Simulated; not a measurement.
# WS2: a line through a two-coordinate scan, part 2 of 3

One line of a two-coordinate grid on WS2 (P-6m2, No. 187; 3 atoms in the cell): lattice constant a (and b) is varied, at lattice constant c = 15.42 Å.

DFT LDA+D3(BJ), scalar-relativistic, plane waves, PAW. Earlier steps stand in the parts before.

**6. Variant: occupations.method tetrahedron, accuracy medium, ecutwfc left out, width left out**

input.yaml reads:

```yaml
crystal:
  lattice:
    - [3.0987726461, 0.0, 0.0]
    - [-1.549386323, 2.6836158321, 0.0]
    - [0.0, 0.0, 15.4178]
  atoms:
    - { symbol: W, position: [0.3333333333, 0.6666666667, 0.0] }
    - { symbol: S, position: [0.6666666667, 0.3333333333, 0.9075720049] }
    - { symbol: S, position: [0.6666666667, 0.3333333333, 0.0924279951] }
kpoints:
  mp_grid: { grid: [12, 12, 2] }
hamiltonian:
  xc: lda
  pseudopotentials: { kind: paw, paw: { folder: soft_1 } }
  dispersion: d3bj
scf:
  occupations: { method: tetrahedron }
output:
  forces: true
  eigenvalues: true
  stress: true
relax:
  adjacent_minimum: "off"
  f_tol: 0.01
  max_steps: 30
accuracy: medium
```

On the command line:

```console
dft run input.yaml --threads 1 --pin off --max-ram 2048MiB --backend cpu --events-out ev --progress --plain --runs-dir out
```

What it wrote:

```text
Warning: relax: with tetrahedron occupations the Hellmann–Feynman forces and the energy need not agree along the walk (scf.occupations.method in the input reference, under Limitations); prefer a smearing scheme for the relaxation and re-run the relaxed geometry with tetrahedron occupations for the final energies/DOS
Warning: output.forces, output.stress, relax.cell or npt_langevin: where a Kohn–Sham band that disperses or a degenerate level is filled in part under the method tetrahedron, the forces or the stress that this run publishes need not agree with its energy (scf.occupations.method in the input reference, under Limitations); prefer a smearing scheme for the forces or the stress
Warning: <dir> the record states the generating functional pbe (its physics header spells it `PBE`), which answers neither for hamiltonian.xc's functional nor for the lda family's — results may be inconsistent (PPs are generated against a specific XC)
Warning: <dir> the record states the generating functional pbe (its physics header spells it `PBE`), which answers neither for hamiltonian.xc's functional nor for the lda family's — results may be inconsistent (PPs are generated against a specific XC)
Warning: the engine holds no damping parameters fitted to this dispersion correction and functional, so the run takes those fitted to pbe (hamiltonian.dispersion, under Limitations)
Warning: output.stress: scf.convergence.dr2_threshold = 1e-7 eV (the SCF's general default) is looser than the 3e-10 eV advised for a printed stress (1e-10 eV for each atom of the cell: 3). What an SCF threshold leaves in a stress goes as its square root, and in the free energy as the threshold itself, and one threshold admits the most on a small cell: of the crystals measured, under no hybrid functional and no lock of the moments, on runs that ended without the residual-converged pass, on stresses that held no estimate of that error, the worst erred by over 100 MPa in a component at 1e-7 eV an atom and by under 5 at 1e-10. Every solve of this run answers to scf.convergence.dr2_threshold, and the tensor of one is reported: a single SCF on the reported geometry and on this run's grids (its basis.xc_grid and basis.ecutrho_ratio typed), with scf.convergence.dr2_threshold at 3e-10 eV or tighter, prints it and tightens no other solve. Else set scf.convergence.dr2_threshold to 3e-10 eV or tighter. The threshold is an SCF's pass mark: one that does not reach it within its budget of iterations ends unconverged, or closes short of it on a stop that the run arms, and scf.convergence.dr2_threshold's page says what that costs each kind of run
Warning: RAYON_NUM_THREADS=1 ignored (pool sized by the plan → 1); use --threads N
Engine: dft, aarch64-unknown-linux-gnu
Pseudopotentials: kind: paw
Pseudopotential: W, paw, valence charge 14, recommended cutoff 420 eV (normal), <dir>
Pseudopotential: S, paw, valence charge 6, recommended cutoff 420 eV (normal), <dir>
Functional definition: SPW92
  exchange = slater_x
  correlation = pw_c
Crystal: 3 atoms, lattice volume = 128.213 Å³
Basis set: ecut = 420 eV, 2511 PW (Γ)
Bands: 17, of which v1, the nominal top of the filled ones, is band 13 counted from 1 (12 counted from 0)
Symmetry: 12 space group operations
Space group: P-6m2 (ITA 187), of the structure as read, at distance tolerance 5.0e-5 Å
k-points: 38 of 288 (time reversal used)
Non-local potential: W, projectors of the file, l = 0: 3, l = 1: 2, l = 2: 2, l = 3: 1
Non-local potential: S, projectors of the file, l = 0: 2, l = 1: 2, l = 2: 1
PAW form: soft (Blöchl's): semilocal exchange-correlation on the pseudo side does not see the compensation charge
PAW frozen core: W, regenerated for the run's functional, and the local potential with it (the file was generated under x = pbe(κ = 0.804, μ = 0.2195149727645171), c = pbe(β = 0.06672455060314922))
PAW frozen core: S, regenerated for the run's functional, and the local potential with it (the file was generated under x = pbe(κ = 0.804, μ = 0.2195149727645171), c = pbe(β = 0.06672455060314922))
PAW one-centre angular grid: W, 590 points (default); XC on 64 Gauss nodes
PAW one-centre angular grid: S, 110 points (default); XC on 64 Gauss nodes
Initial density: superposition of atomic densities (neutral atoms: chi_scale 0, normalization atom)
Initial wavefunctions: pseudopotential atomic-orbital guess
Functional: x = slater, c = lda
SCF iter   1: F=—  HF=-11873.453524 eV  |F-HF|=—  |Δ(HF+E_count)|=         —  Δρ=3.05e-2  dr2=1.50e0  ethr=3.10e-3  ⟨swp⟩=11.9  Hψ=5560  notcnv=0
preconditioner: auto → none  [insulator: Δε(μ)=0.744 eV  Ē_g=9.819 eV  n_scr=10 (ndim 8)  ℏωp=13.9 eV  f_vac=0.580  ε∞_Penn≈3.0]
SCF iter   2: F=—  HF=-11872.977868 eV  |F-HF|=—  |Δ(HF+E_count)|=   4.76e-1  Δρ=1.23e-2  dr2=2.73e-1  ethr=3.10e-3  ⟨swp⟩=4.1  Hψ=1736  notcnv=0
SCF iter   3: F=—  HF=-11872.957228 eV  |F-HF|=—  |Δ(HF+E_count)|=   2.06e-2  Δρ=8.78e-3  dr2=2.31e-1  ethr=1.05e-3  ⟨swp⟩=4.5  Hψ=1515  notcnv=0
SCF iter   4: F=—  HF=-11872.912175 eV  |F-HF|=—  |Δ(HF+E_count)|=   4.51e-2  Δρ=3.76e-3  dr2=8.87e-3  ethr=8.88e-4  ⟨swp⟩=3.0  Hψ=1203  notcnv=0
SCF iter   5: F=—  HF=-11872.909889 eV  |F-HF|=—  |Δ(HF+E_count)|=   2.29e-3  Δρ=1.02e-3  dr2=7.09e-4  ethr=3.41e-5  ⟨swp⟩=2.4  Hψ=1176  notcnv=0
SCF iter   6: F=—  HF=-11872.909734 eV  |F-HF|=—  |Δ(HF+E_count)|=   1.55e-4  Δρ=1.54e-4  dr2=2.04e-5  ethr=2.73e-6  ⟨swp⟩=3.1  Hψ=1272  notcnv=0
SCF iter   7: F=-11872.909729 eV  HF=-11872.909730 eV  |F-HF|=6.58e-7  |Δ(HF+E_count)|=   4.41e-6  Δρ=3.05e-5  dr2=9.51e-7  ethr=9.62e-9  ⟨swp⟩=6.5  Hψ=3002  notcnv=0
SCF 1 converged in 7 iterations: F = -11872.909729 eV  dr2 = 9.51e-7
relax step   1: F+E_penalty+E_count = -11872.90972896 eV  Δ(F+E_penalty+E_count) = +0.000e0 eV  max|allowed force component| = 3.605e0 eV/Å  Δτ_max = 0.0000 Å  (7 SCF iters, dr2 threshold 2.50e-6 eV, accepted)
Initial density: handed on by an earlier stage of this run
Initial wavefunctions: those handed on with the density
iter 1 solved again at ethr=8.36e-4 eV; its pass at ethr=3.10e-3 eV (dr2=2.17e-1 eV) is discarded
SCF iter   1: F=—  HF=-11873.409433 eV  |F-HF|=—  |Δ(HF+E_count)|=         —  Δρ=1.05e-2  dr2=2.06e-1  ethr=8.36e-4  ⟨swp⟩=1.0  Hψ=4476  notcnv=0
preconditioner: auto → none  [insulator: Δε(μ)=1.826 eV  Ē_g=8.923 eV  n_scr=10 (ndim 8)  ℏωp=13.9 eV  f_vac=0.565  ε∞_Penn≈3.4]
SCF iter   2: F=—  HF=-11873.447471 eV  |F-HF|=—  |Δ(HF+E_count)|=   3.80e-2  Δρ=1.04e-2  dr2=5.54e-1  ethr=7.94e-4  ⟨swp⟩=4.4  Hψ=1672  notcnv=0  recentre
SCF iter   3: F=—  HF=-11873.372793 eV  |F-HF|=—  |Δ(HF+E_count)|=   7.47e-2  Δρ=5.62e-3  dr2=5.27e-2  ethr=7.94e-4  ⟨swp⟩=3.4  Hψ=1426  notcnv=0
SCF iter   4: F=—  HF=-11873.361232 eV  |F-HF|=—  |Δ(HF+E_count)|=   1.16e-2  Δρ=9.18e-4  dr2=4.57e-4  ethr=2.03e-4  ⟨swp⟩=2.8  Hψ=1131  notcnv=0
SCF iter   5: F=—  HF=-11873.361160 eV  |F-HF|=—  |Δ(HF+E_count)|=   7.24e-5  Δρ=2.14e-4  dr2=5.10e-5  ethr=3.85e-7  ⟨swp⟩=4.0  Hψ=3597  notcnv=0
SCF iter   6: F=-11873.361147 eV  HF=-11873.361149 eV  |F-HF|=1.04e-6  |Δ(HF+E_count)|=   1.12e-5  Δρ=5.47e-5  dr2=2.14e-6  ethr=1.96e-7  ⟨swp⟩=5.2  Hψ=2387  notcnv=0
SCF 2 converged in 6 iterations: F = -11873.361147 eV  dr2 = 2.14e-6
relax step   2: F+E_penalty+E_count = -11873.36114746 eV  Δ(F+E_penalty+E_count) = -4.514e-1 eV  max|allowed force component| = 7.271e-1 eV/Å  Δτ_max = 0.1764 Å  (6 SCF iters, dr2 threshold 1.00e-4 eV, accepted)
SCF iter   1: F=—  HF=-11873.389547 eV  |F-HF|=—  |Δ(HF+E_count)|=         —  Δρ=2.09e-3  dr2=8.70e-3  ethr=3.30e-4  ⟨swp⟩=4.6  Hψ=2174  notcnv=0
preconditioner: auto → none  [insulator: Δε(μ)=1.997 eV  Ē_g=8.984 eV  n_scr=10 (ndim 8)  ℏωp=13.9 eV  f_vac=0.573  ε∞_Penn≈3.4]
SCF iter   2: F=—  HF=-11873.390872 eV  |F-HF|=—  |Δ(HF+E_count)|=   1.33e-3  Δρ=2.04e-3  dr2=2.05e-2  ethr=3.35e-5  ⟨swp⟩=4.4  Hψ=1916  notcnv=0  recentre
SCF iter   3: F=—  HF=-11873.387959 eV  |F-HF|=—  |Δ(HF+E_count)|=   2.91e-3  Δρ=1.06e-3  dr2=1.96e-3  ethr=3.35e-5  ⟨swp⟩=3.1  Hψ=1229  notcnv=0
SCF iter   4: F=—  HF=-11873.387524 eV  |F-HF|=—  |Δ(HF+E_count)|=   4.35e-4  Δρ=1.64e-4  dr2=2.04e-5  ethr=7.54e-6  ⟨swp⟩=3.0  Hψ=1147  notcnv=0
SCF iter   5: F=-11873.387517 eV  HF=-11873.387520 eV  |F-HF|=2.51e-6  |Δ(HF+E_count)|=   4.09e-6  Δρ=6.30e-5  dr2=4.15e-6  ethr=7.85e-8  ⟨swp⟩=5.9  Hψ=2595  notcnv=0
SCF 3 converged in 5 iterations: F = -11873.387517 eV  dr2 = 4.15e-6
relax step   3: F+E_penalty+E_count = -11873.38751741 eV  Δ(F+E_penalty+E_count) = -2.637e-2 eV  max|allowed force component| = 5.050e-3 eV/Å  Δτ_max = 0.0360 Å  (5 SCF iters, dr2 threshold 3.30e-5 eV, accepted)
iter 1 solved again at ethr=1.60e-8 eV; its pass at ethr=3.10e-3 eV (dr2=4.15e-6 eV) is discarded
SCF iter   1: F=—  HF=-11873.387520 eV  |F-HF|=—  |Δ(HF+E_count)|=         —  Δρ=6.30e-5  dr2=4.15e-6  ethr=1.60e-8  ⟨swp⟩=2.8  Hψ=2433  notcnv=0
preconditioner: auto → none  [insulator: Δε(μ)=1.990 eV  Ē_g=8.999 eV  n_scr=10 (ndim 8)  ℏωp=13.9 eV  f_vac=0.571  ε∞_Penn≈3.4]
SCF iter   2: F=—  HF=-11873.387521 eV  |F-HF|=—  |Δ(HF+E_count)|=   9.66e-7  Δρ=4.83e-5  dr2=9.56e-6  ethr=1.60e-8  ⟨swp⟩=3.6  Hψ=1244  notcnv=0
SCF iter   3: F=—  HF=-11873.387519 eV  |F-HF|=—  |Δ(HF+E_count)|=   1.41e-6  Δρ=2.95e-5  dr2=8.00e-7  ethr=1.60e-8  ⟨swp⟩=3.1  Hψ=1209  notcnv=0
SCF iter   4: F=-11873.387519 eV  HF=-11873.387519 eV  |F-HF|=9.09e-9  |Δ(HF+E_count)|=   8.16e-8  Δρ=5.94e-6  dr2=2.49e-8  ethr=3.85e-10  ⟨swp⟩=4.2  Hψ=3254  notcnv=0
SCF 4 converged in 4 iterations: F = -11873.387519 eV  dr2 = 2.49e-8
relax step   4: F+E_penalty+E_count = -11873.38751939 eV  Δ(F+E_penalty+E_count) = -1.976e-6 eV  max|allowed force component| = 5.235e-3 eV/Å  Δτ_max = 0.0000 Å  (4 SCF iters, accepted)
SCF converged after 4 iterations
Stability not checked: this state was not tested for a lower state beside it, because cold or Methfessel-Paxton smearing, or corrected tetrahedra, fill the levels in a way that the test cannot read (fill_not_monotonic; see scf.lower_state_search)
Free energy (F): -11873.387519 eV
Harris-Foulkes:  -11873.387519 eV  (|F-HF|=9.09e-9)
Internal energy: -11873.387519 eV  (E = F + TS)
E sigma→0 (E₀):  -11873.387519 eV
Fermi energy:    0.993157 eV
--- Per-component energies (eV) ---
  E_band       = -448.465682
  E_kinetic    = 639.438797
  E_local      = -11176.116501  (includes V_loc(G=0)·N_el)
  E_nonlocal   = 52.012699
  E_hartree    = 5312.090053
  E_xc         = -444.166947
  E_vxc        = -399.854548  (∫ρ·V_xc dr)
  E_paw        = -9478.541855  (= ΣΔE_a)
  E_vpaw       = -188.117354  (= ΣTr[D̂ρ^β])
  E_aug_tail   = 0.000149  (compensation charges beyond the density's cutoff)
  E_ewald      = 3222.281552
  E_disp       = -0.975111  (pairwise vdW)
  E_core_change = 0.589645  (= ΣΔE_core)
  E_smearing   = -0.000000  (= −TS)
  E_closure    = -0.000000  (closes the sum)
  Σ components = -11873.387519   (vs F -11873.387519, Δ=0.00e0)
--- Forces (eV/Å), atoms counted from 1 ---
  atom   1  W      0.00000000    -0.00000000     0.00000000
  atom   2  S      0.00000000     0.00000000    -0.00523525
  atom   3  S      0.00000000     0.00000000     0.00523525
  max |Σ_I F_I| component: 1.11e-16 eV/Å
--- Stress (GPa, compression-positive) ---
       -0.014555      -0.000000      -0.000000
       -0.000000      -0.014555       0.000000
       -0.000000       0.000000      -0.004079
  P = ⅓ Tr σ = -0.0111 GPa (-0.111 kbar)
--- Band table (eV; the first three rows and the last of 38) ---
  k-point 0: bands = ["-72.7978", "-37.1227", "-36.8664", "-36.8664", "-14.0486", "-12.2917", "-5.6596", "-1.8497", "-1.8497", "-1.3039", "-0.5103", "-0.5103", "0.7355", "4.1181", "4.1181", "4.2951", "4.2951"]
  k-point 1: bands = ["-72.7978", "-37.1227", "-36.8664", "-36.8664", "-14.0486", "-12.2917", "-5.6596", "-1.8497", "-1.8497", "-1.3039", "-0.5103", "-0.5103", "0.7356", "4.1181", "4.1181", "4.2951", "4.2951"]
  k-point 2: bands = ["-72.7962", "-37.1170", "-36.8975", "-36.8736", "-13.9196", "-12.2448", "-5.5078", "-2.1656", "-1.7208", "-1.6766", "-0.7106", "-0.3547", "0.7032", "3.9355", "3.9967", "4.1761", "4.3517"]
  k-point 37: bands = ["-72.7697", "-37.2012", "-37.1574", "-37.0264", "-11.2471", "-11.2301", "-5.1118", "-4.5943", "-3.6937", "-2.8868", "-2.3723", "-1.4505", "0.9932", "3.1010", "4.2380", "5.2890", "7.0363"]
--- Relaxed structure (4 steps of the walk, 4 accepted, 0 SCFs on fresh bases) ---
  F+E_penalty+E_count = -11873.38751939 eV   max|allowed force component| = 5.235e-3 eV/Å
  atoms:
    - { symbol: W, position: [0.3333333333333334, 0.6666666666666667, 1.500191100309867e-19] }
    - { symbol: S, position: [0.6666666666666667, 0.33333333333333337, 0.8984607137456692] }
    - { symbol: S, position: [0.6666666666666667, 0.33333333333333337, 0.10153928625433113] }
```

It took 46 s on 1 thread of Arm Neoverse N1, shared host; peak memory 0.39 GiB.

```csv
run,ending,energy change,pressure (GPa),gap (eV),force (eV/Å),cycles,time
step 5,converged,0,0.0,1.99,0.01,-,70 s
variant,converged,0.0 meV/atom (σ→0),0.0,1.99,0.01,22,46 s
```

The changed input (smearing) leaves the energy the same to the digits printed. Cost: 46 s against 70 s.

(Part 2 of 3 ends here.)
